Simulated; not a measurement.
The system is FeGe.

```
CELL_PARAMETERS angstrom
4.68900 0.00000 0.00000
0.00000 4.68900 0.00000
0.00000 0.00000 4.68900
ATOMIC_POSITIONS crystal
Ge 0.15800 0.34200 0.65800
Ge 0.34200 0.65800 0.15800
Ge 0.65800 0.15800 0.34200
Ge 0.84200 0.84200 0.84200
Fe 0.86500 0.63500 0.36500
Fe 0.63500 0.36500 0.86500
Fe 0.36500 0.86500 0.63500
Fe 0.13500 0.13500 0.13500
```

Base run:

| Quantity | Value |
| --- | --- |
| Program | unnamed code |
| Functional | PBEsol |
| Potentials or basis | built-in PAW |
| Cutoff | 420 eV (not typed: the program's choice for these potentials) |
| k mesh | 5 × 5 × 5 |
| Occupations | fermi-dirac, width 0.05 eV |
| Spin | collinear spin, ferromagnetic start |
| Starting moments | [0.0, 0.0, 0.0, 0.0, 4.5, 4.5, 4.5, 4.5] μB |
| Fixed moment | 18 μB |

Its results: pressure 43.7 GPa; site moments Ge +0.36; Fe +3.47 μB; largest force 1.599 eV/Å.

The run is repeated on the same cell with these changes: fixed moment from 18 μB to 12 μB; moments at the start from [0.0, 0.0, 0.0, 0.0, 4.5, 4.5, 4.5, 4.5] to [0.0, 0.0, 0.0, 0.0, 3.0, 3.0, 3.0, 3.0]. What comes out?

Pressure 15.2 GPa; site moments Ge +0.09; Fe +2.75 μB; largest force 0.686 eV/Å.

Caveats: the total moment is fixed, so each spin has its own Fermi level; the PAW data sets come from PBE, with cores solved anew for the run's functional, which leaves a small shift of forces and pressure; the thresholds are loose for stress; the pressure on the cell as given is tens of GPa (some runs); forces of over 1 eV/Å show positions far from the minimum, so gaps and moduli don't describe the material at rest (some runs).

Of two timed runs behind this (PBEsol single point; inputs of 8 atoms), the shorter took 5.8 s of wall time and the longer 8.7 s, on 4 threads of Arm Neoverse V2. Launch command: `dft run input.yaml --threads 4 --pin off --max-ram 11264MiB --backend cpu --events-out ev --progress --plain --runs-dir out`. The hosts were shared, so the times are rough. The program was a development build.
